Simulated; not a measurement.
# C₅H₁₁NO: one molecule under many settings, part 2 of 2

Gaussian basis; the settings change from run to run. Earlier steps stand in the parts before.

### Step 7. BLYP/def2-TZVP

Options: charge -1, multiplicity 2, D3(BJ) with three-body dispersion, high accuracy.

File in.yaml:

```yaml
crystal:
  periodic: [false, false, false]
  atoms:
    - {symbol: C, position_ang: [2.049652, -1.513419, -1.328629]}
    - {symbol: C, position_ang: [0.973038, -1.310967, -0.276909]}
    - {symbol: C, position_ang: [0.349752, 0.073172, -0.334572]}
    - {symbol: C, position_ang: [-0.731719, 0.275385, 0.710020]}
    - {symbol: C, position_ang: [-1.249369, 1.698638, 0.747615]}
    - {symbol: N, position_ang: [-2.542426, 1.831146, 1.138820]}
    - {symbol: O, position_ang: [-0.559564, 2.657024, 0.471692]}
    - {symbol: H, position_ang: [1.643367, -1.389345, -2.336283]}
    - {symbol: H, position_ang: [2.856700, -0.785618, -1.208782]}
    - {symbol: H, position_ang: [2.488910, -2.511661, -1.267795]}
    - {symbol: H, position_ang: [0.192235, -2.071205, -0.399647]}
    - {symbol: H, position_ang: [1.397924, -1.473355, 0.720822]}
    - {symbol: H, position_ang: [1.115412, 0.840888, -0.195369]}
    - {symbol: H, position_ang: [-0.071912, 0.246709, -1.330958]}
    - {symbol: H, position_ang: [-0.327204, 0.062576, 1.707665]}
    - {symbol: H, position_ang: [-1.557417, -0.427715, 0.556834]}
    - {symbol: H, position_ang: [-2.919017, 2.757230, 1.242664]}
    - {symbol: H, position_ang: [-3.108364, 1.040517, 1.382811]}
basis:
  gaussian: {orbitals: def2-TZVP}
total_charge: -1
magnetization: {spin_polarized: true, initial_magnetization: 1}
hamiltonian: {xc: {name: BLYP}, dispersion: d3bjatm}
accuracy: high
```

On the command line:

```bash
$ dft run in.yaml --threads 2 --pin off --events-out ev --progress --plain --max-ram 32768MiB --backend cuda --devices 0, --max-vram 18GiB
```

Standard output:

```text
Functional definition: BLYP
  name "BLYP"
  cite "Becke, Phys. Rev. A 38, 3098 (1988) doi:10.1103/PhysRevA.38.3098"
  cite "Lee, Yang & Parr, Phys. Rev. B 37, 785 (1988) doi:10.1103/PhysRevB.37.785"
  parameter beta = 0.0042
  parameter a = 0.04918
  parameter b = 0.132
  parameter c = 0.2533
  parameter d = 0.349
  exchange = b88_x(beta = beta)
  correlation = lyp_c(a = a, b = b, c = c, d = d)
5360 factors; integrals over basis functions are off by at most 3.7e-8 eV
mean field evaluation 1: about -8877.9651 eV, gradient 6.9e1 eV
mean field evaluation 2: about -8687.8237 eV, gradient 1.7e2 eV
mean field evaluation 4: about -8898.6281 eV, gradient 1.5e1 eV
mean field evaluation 8: about -8899.4420 eV, gradient 5.8e0 eV
mean field evaluation 16: about -8900.1202 eV, gradient 6.1e-2 eV
mean field evaluation 32: about -8900.1202 eV, gradient 2.3e-6 eV
mean field evaluation 64: about -8899.9766 eV, gradient 4.8e-3 eV
mean field -8900.12019995 eV, -327.0733846301 hartree, gradient 3.1e-8 eV, S^2 0.750380; 5 other end points of the search recorded, 0 dependent functions left out
reference -8900.12026969 eV, -327.0733871929 hartree; 29, 28 occupied and 254, 255 virtual orbitals, 5360 factors
Total energy: -8900.89284677 eV, -327.1017788771 hartree
```

Wall time 25 s (1 × H100 (card shared with other runs) with 2 threads of AMD EPYC 7R13, shared host); peak host memory 1.4 GiB.

⟨S²⟩ 0.750.

### Step 8. wPBEh/def2-mTZVPP

Set apart from the defaults: multiplicity 3, density fitting with def2-universal-jkfit.

Edit in.yaml of step 7 so:

```diff
@@ -22,6 +22,4 @@
 basis:
-  gaussian: {orbitals: def2-TZVP}
-total_charge: -1
-magnetization: {spin_polarized: true, initial_magnetization: 1}
-hamiltonian: {xc: {name: BLYP}, dispersion: d3bjatm}
-accuracy: high
+  gaussian: {orbitals: def2-mTZVPP, fitting: {mean_field: def2-universal-jkfit}}
+magnetization: {spin_polarized: true, initial_magnetization: 2}
+hamiltonian: {xc: {name: wPBEh}}
```

On the command line:

```bash
$ dft run in.yaml --threads 2 --pin off --events-out ev --progress --plain --max-ram 32768MiB --backend cpu
```

Standard output:

```text
Functional definition: wPBEh
  name "wPBEh"
  cite "Heyd, Scuseria & Ernzerhof, J. Chem. Phys. 118, 8207 (2003) doi:10.1063/1.1564060"
  cite "Krukau, Vydrov, Izmaylov & Scuseria, J. Chem. Phys. 125, 224106 (2006) doi:10.1063/1.2404663"
  cite "Heyd & Scuseria, J. Chem. Phys. 120, 7274 (2004) doi:10.1063/1.1668634"
  cite "Ernzerhof & Perdew, J. Chem. Phys. 109, 3313 (1998) doi:10.1063/1.476928"
  cite "Perdew, Burke & Ernzerhof, Phys. Rev. Lett. 77, 3865 (1996) doi:10.1103/PhysRevLett.77.3865"
  parent pbe
  parameter a = 0.25
  parameter omega = 0.11/bohr
  exchange = wpbe_x - a*pbe_x_sr(omega) + a*exact_x_sr(omega)
  correlation = pbe_c
727 factors; integrals over basis functions are off by at most 8.8e-1 eV
727 factors; integrals over basis functions are off by at most 1.8e-7 eV
mean field evaluation 1: about -8874.5135 eV, gradient 5.8e1 eV
mean field evaluation 2: about -8841.1614 eV, gradient 9.8e1 eV
mean field evaluation 4: about -8889.8223 eV, gradient 7.8e0 eV
mean field evaluation 8: about -8890.3303 eV, gradient 1.6e0 eV
mean field evaluation 16: about -8890.4773 eV, gradient 9.3e-1 eV
mean field -8890.48864959 eV, -326.7194316829 hartree, gradient 1.1e-5 eV, S^2 2.006220; 2 other end points of the search recorded, 0 dependent functions left out
reference -8890.48869076 eV, -326.7194331957 hartree; 29, 27 occupied and 169, 171 virtual orbitals, 727 factors
Total energy: -8890.48869076 eV, -326.7194331957 hartree
```

It took 20 s on 2 threads of AMD EPYC 7R13, shared host.

⟨S²⟩ 2.006.

### Step 9. wB97M-V/def2-TZVP

Edit in.yaml of step 8 so:

```diff
@@ -22,4 +22,3 @@
 basis:
-  gaussian: {orbitals: def2-mTZVPP, fitting: {mean_field: def2-universal-jkfit}}
-magnetization: {spin_polarized: true, initial_magnetization: 2}
-hamiltonian: {xc: {name: wPBEh}}
+  gaussian: {orbitals: def2-TZVP}
+hamiltonian: {xc: {name: wB97M-V}}
```

On the command line:

```bash
$ dft run in.yaml --threads 2 --pin off --events-out ev --progress --plain --max-ram 32768MiB --backend cuda --devices 0, --max-vram 18GiB
```

Standard output:

```text
Functional definition: wB97M-V
  name "wB97M-V"
  cite "Mardirossian & Head-Gordon, J. Chem. Phys. 144, 214110 (2016) doi:10.1063/1.4952647"
  cite "Becke, J. Chem. Phys. 107, 8554 (1997) doi:10.1063/1.475007"
  cite "Vydrov & Van Voorhis, J. Chem. Phys. 133, 244103 (2010) doi:10.1063/1.3521275"
  # Of w^i u^j: cxij and so on, Table III.
  parameter omega = 0.3/bohr
  parameter cx = 0.15
  parameter cx01 = 1.007
  parameter cx10 = 0.259
  parameter css00 = 0.443
  parameter css04 = -1.437
  parameter css10 = -4.535
  parameter css20 = -3.390
  parameter css43 = 4.278
  parameter cos00 = 1.000
  parameter cos10 = 1.358
  parameter cos20 = 2.924
  parameter cos21 = -8.812
  parameter cos60 = -1.390
  parameter cos61 = 9.142
  parameter b = 6.0
  parameter c = 0.01
  gx(w, u) = 1 - cx + cx01*u + cx10*w
  gss(w, u) = css00 + css04*u^4 + css10*w + css20*w^2 + css43*w^4*u^3
  gos(w, u) = cos00 + cos10*w + (cos20 + cos21*u)*w^2 + (cos60 + cos61*u)*w^6
  exchange = spin_sum(e_x_unif_sr(omega)*gx(b97_w, b97_u_x)) + cx*exact_x_sr(omega) + exact_x_lr(omega)
  correlation = spin_sum(e_c_pw_mod_same_spin*gss(b97_w, b97_u_same))
      + integral(e_c_pw_mod_opposite_spin*gos(b97_w_opposite, b97_u_opposite)) + vv10(b, c)
1690 factors; their error is unknown
482 factors; integrals over basis functions are off by at most 1.1e-5 eV
mean field evaluation 1: about -8892.2113 eV, gradient 6.9e1 eV
mean field evaluation 2: about -8894.6332 eV, gradient 6.4e1 eV
mean field evaluation 4: about -8901.7424 eV, gradient 3.3e0 eV
mean field evaluation 8: about -8901.7801 eV, gradient 5.7e-2 eV
mean field evaluation 16: about -8901.7446 eV, gradient 1.3e-4 eV
mean field -8901.74455628 eV, -327.1330786242 hartree, gradient 8.9e-6 eV, S^2 0.000000; 0 other end points of the search recorded, 0 dependent functions left out
reference -8901.74461248 eV, -327.1330806895 hartree; 28, 28 occupied and 255, 255 virtual orbitals, 1690 factors
Total energy: -8901.74461248 eV, -327.1330806895 hartree
```

Wall time 11 s (1 × H100 (card shared with other runs) with 2 threads of AMD EPYC 7R13, shared host); peak host memory 0.94 GiB.

### Step 10. SPW92/def2-SVP

This run has charge +1, multiplicity 2, atoms shaken by 0.15 Å, a grid of angular degree 11, the search for lower states set to light.

File in.yaml:

```yaml
crystal:
  periodic: [false, false, false]
  atoms:
    - {symbol: C, position_ang: [2.154599, -1.372965, -0.993011]}
    - {symbol: C, position_ang: [0.736750, -1.545584, -0.246414]}
    - {symbol: C, position_ang: [0.231876, 0.200876, -0.416326]}
    - {symbol: C, position_ang: [-0.724135, 0.110307, 0.914175]}
    - {symbol: C, position_ang: [-1.281578, 1.507277, 0.853885]}
    - {symbol: N, position_ang: [-2.636664, 1.826870, 0.942098]}
    - {symbol: O, position_ang: [-0.601228, 2.688217, 0.379591]}
    - {symbol: H, position_ang: [1.810266, -1.616976, -2.452395]}
    - {symbol: H, position_ang: [2.743869, -0.672777, -1.183695]}
    - {symbol: H, position_ang: [2.425704, -2.600231, -1.297976]}
    - {symbol: H, position_ang: [0.148943, -2.142956, -0.181390]}
    - {symbol: H, position_ang: [1.643276, -1.526852, 0.698032]}
    - {symbol: H, position_ang: [1.039814, 0.674409, -0.225269]}
    - {symbol: H, position_ang: [0.040216, 0.392509, -1.595760]}
    - {symbol: H, position_ang: [-0.453657, 0.053891, 1.462783]}
    - {symbol: H, position_ang: [-1.634074, -0.417868, 0.705350]}
    - {symbol: H, position_ang: [-3.115058, 2.586569, 1.347042]}
    - {symbol: H, position_ang: [-3.056575, 1.195614, 1.433544]}
basis:
  gaussian: {orbitals: def2-SVP, final_grid: {core_spheres: 5, valence_spheres: 4, degree: 11}}
total_charge: 1
magnetization: {spin_polarized: true, initial_magnetization: 1}
hamiltonian: {xc: {name: SPW92}}
scf: {lower_state_search: light}
output: {forces: true}
```

On the command line:

```bash
$ dft run in.yaml --threads 2 --pin off --events-out ev --progress --plain --max-ram 32768MiB --backend cpu
```

Standard output:

```text
Functional definition: SPW92
  name "SPW92"
  cite "Dirac, Proc. Camb. Phil. Soc. 26, 376 (1930) doi:10.1017/S0305004100016108"
  cite "Slater, Phys. Rev. 81, 385 (1951) doi:10.1103/PhysRev.81.385"
  cite "Perdew & Wang, Phys. Rev. B 45, 13244 (1992) doi:10.1103/PhysRevB.45.13244"
  exchange = slater_x
  correlation = pw_c
1743 factors; their error is unknown
mean field evaluation 1: about -8756.2770 eV, gradient 7.7e1 eV
mean field evaluation 2: about -8553.2201 eV, gradient 1.6e2 eV
mean field evaluation 4: about -8773.3448 eV, gradient 4.9e1 eV
mean field evaluation 8: about -8783.3375 eV, gradient 1.8e1 eV
mean field evaluation 16: about -8786.1108 eV, gradient 1.8e-1 eV
mean field evaluation 32: about -8785.8513 eV, gradient 3.2e0 eV
mean field -8786.01843892 eV, -322.8802222533 hartree, gradient 3.7e-5 eV, S^2 0.754761; 5 other end points of the search recorded, 0 dependent functions left out
the calculation of the forces begins
reference -8786.01847155 eV, -322.8802234524 hartree; 28, 27 occupied and 125, 126 virtual orbitals, 1743 factors
Total energy: -8786.01847155 eV, -322.8802234524 hartree
Atom 0 at     2.154599    -1.372965    -0.993011 Å, force   -10.374108   -14.562763    -3.320361 eV/Å
Atom 1 at     0.736750    -1.545584    -0.246414 Å, force    20.411665    20.676203    -0.912685 eV/Å
Atom 2 at     0.231876     0.200876    -0.416326 Å, force    -6.454117    -8.156952     0.109698 eV/Å
Atom 3 at    -0.724135     0.110307     0.914175 Å, force   -37.357513    12.807190   -77.368775 eV/Å
Atom 4 at    -1.281578     1.507277     0.853885 Å, force    -0.507480     8.080905    -2.604319 eV/Å
Atom 5 at    -2.636664     1.826870     0.942098 Å, force     6.145293     1.264437    -3.073839 eV/Å
Atom 6 at    -0.601228     2.688217     0.379591 Å, force    -1.931598    -6.311669     2.299366 eV/Å
Atom 7 at     1.810266    -1.616976    -2.452395 Å, force     0.692102     0.764539     2.590256 eV/Å
Atom 8 at     2.743869    -0.672777    -1.183695 Å, force     6.053383     7.452433    -0.833705 eV/Å
Atom 9 at     2.425704    -2.600231    -1.297976 Å, force     0.473469     3.160224     0.960242 eV/Å
Atom 10 at     0.148943    -2.142956    -0.181390 Å, force   -13.463224   -14.721462     0.666895 eV/Å
Atom 11 at     1.643276    -1.526852     0.698032 Å, force    -3.009573     0.052286    -0.794314 eV/Å
Atom 12 at     1.039814     0.674409    -0.225269 Å, force     6.610496     3.727490     1.871131 eV/Å
Atom 13 at     0.040216     0.392509    -1.595760 Å, force    -0.838304    -0.392522     2.675776 eV/Å
Atom 14 at    -0.453657     0.053891     1.462783 Å, force    37.985019    -8.934337    73.838469 eV/Å
Atom 15 at    -1.634074    -0.417868     0.705350 Å, force    -0.508194    -1.116749     0.178486 eV/Å
Atom 16 at    -3.115058     2.586569     1.347042 Å, force     0.040670     3.193950    -0.088161 eV/Å
Atom 17 at    -3.056575     1.195614     1.433544 Å, force    -3.967986    -6.983203     3.805842 eV/Å
Dipole moment:    -0.086457    -0.811307     0.062149 e Å
```

It took 7.5 s on 2 threads of AMD EPYC 7R13, shared host.

Largest force 86.865 eV/Å, ⟨S²⟩ 0.755.

### Step 11. All runs side by side

```
            level  charge  multiplicity  geometry  functions  energy (eV)   time
  PBEsol/def2-SVP       0             1   relaxed        153    -8848.927  2.6 s
 wB97X/cc-pVTZ-DK       0             3   relaxed        364    -8897.790   30 s
    B97/def2-TZVP       0             1    shaken        283    -8901.955   10 s
CCSD(T)/def2-SVPD       0             1   relaxed        231    -8872.880   17 s
 B3LYP5/def2-SVPD       0             1    shaken        231    -8876.426   38 s
   BLYP/def2-TZVP      -1             2   relaxed        283    -8900.893   25 s
wPBEh/def2-mTZVPP       0             3   relaxed        198    -8890.489   20 s
wB97M-V/def2-TZVP       0             1   relaxed        283    -8901.745   11 s
   SPW92/def2-SVP       1             2    shaken        153    -8786.018  7.5 s
```

### Step 12. Outcome

This closing draws on all 2 parts.

| quantity | value |
| --- | --- |
| runs | 9 |
| quickest | PBEsol/def2-SVP, 2.6 s |
| slowest | B3LYP5/def2-SVPD, 38 s |
| spread of total energies, same state and geometry | 52.8 eV |

What this shows: B3LYP5/def2-SVPD took 14 times as long as PBEsol/def2-SVP. The jobs differ in tasks and options as well as level. The totals spread over 53 eV; they can't be compared across methods or bases.
